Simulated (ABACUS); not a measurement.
Crystal: TiMo.

```xyz
2
Lattice="1.5936 -2.3604 0.0000 1.5936 2.3604 0.0000 0.0000 0.0000 4.2507" Properties=species:S:1:pos:R:3 pbc="T T T"
Mo    0.0000    0.0000    0.0000
Ti    1.5936    0.0000    2.1254
```

The cell comes from a database or a generator and needn't be the stable form of this composition.

```yaml
Program: ABACUS 3.10.1
Task: relaxation of cell and atoms
Functional: PBE
Potentials_or_basis: PseudoDojo NC SR 0.4.1 PBE standard
Cutoff: 1143 eV
Density_cutoff: 4572 eV
Basis: plane waves
k_mesh: 7 × 7 × 4
Occupations: fermi-dirac, width 0.05 eV
Spin: no spin polarisation
```

At the start: pressure -0.3 GPa; volume 15.99 Å³/atom.

How do energy, volume and symmetry change on relaxing?

Over 4 steps the energy falls by 3.8 meV/atom; space group Cmmm (No. 65, to 0.05 Å).

Step by step:
```csv
step,energy change (eV),largest force (eV/Å),pressure (GPa),volume (Å³)
1,0.0000,0.0000,-0.30,31.98
2,-0.0060,0.0000,-0.28,31.98
3,-0.0074,0.0000,-0.22,31.98
4,-0.0075,0.0000,-0.25,31.98
```

Final structure:
```yaml
crystal:
  lattice:
    - [1.57613, -2.33397, 0.00000]
    - [1.57613, 2.33397, 0.00000]
    - [0.00000, 0.00000, 4.34649]
  atoms:
    - { symbol: Mo, position: [0.00000, 0.00000, 0.00000] }
    - { symbol: Ti, position: [0.50000, 0.50000, 0.50000] }
```

Caveat: the k mesh is coarse (spacing up to 0.37 Å⁻¹), so the values aren't converged; there are fewer bands than atomic start orbitals, so a level may be missed at k points of high symmetry; the volume was held while the shape relaxed.

Timing: the PBE cell relaxation behind this (2 atoms in its input) took 17 s (wall time) on 4 MPI ranks of AMD EPYC 9R45 (Zen 5). The command was `OMP_NUM_THREADS=1 mpirun -np 4 abacus > log`. The host was shared with other jobs.
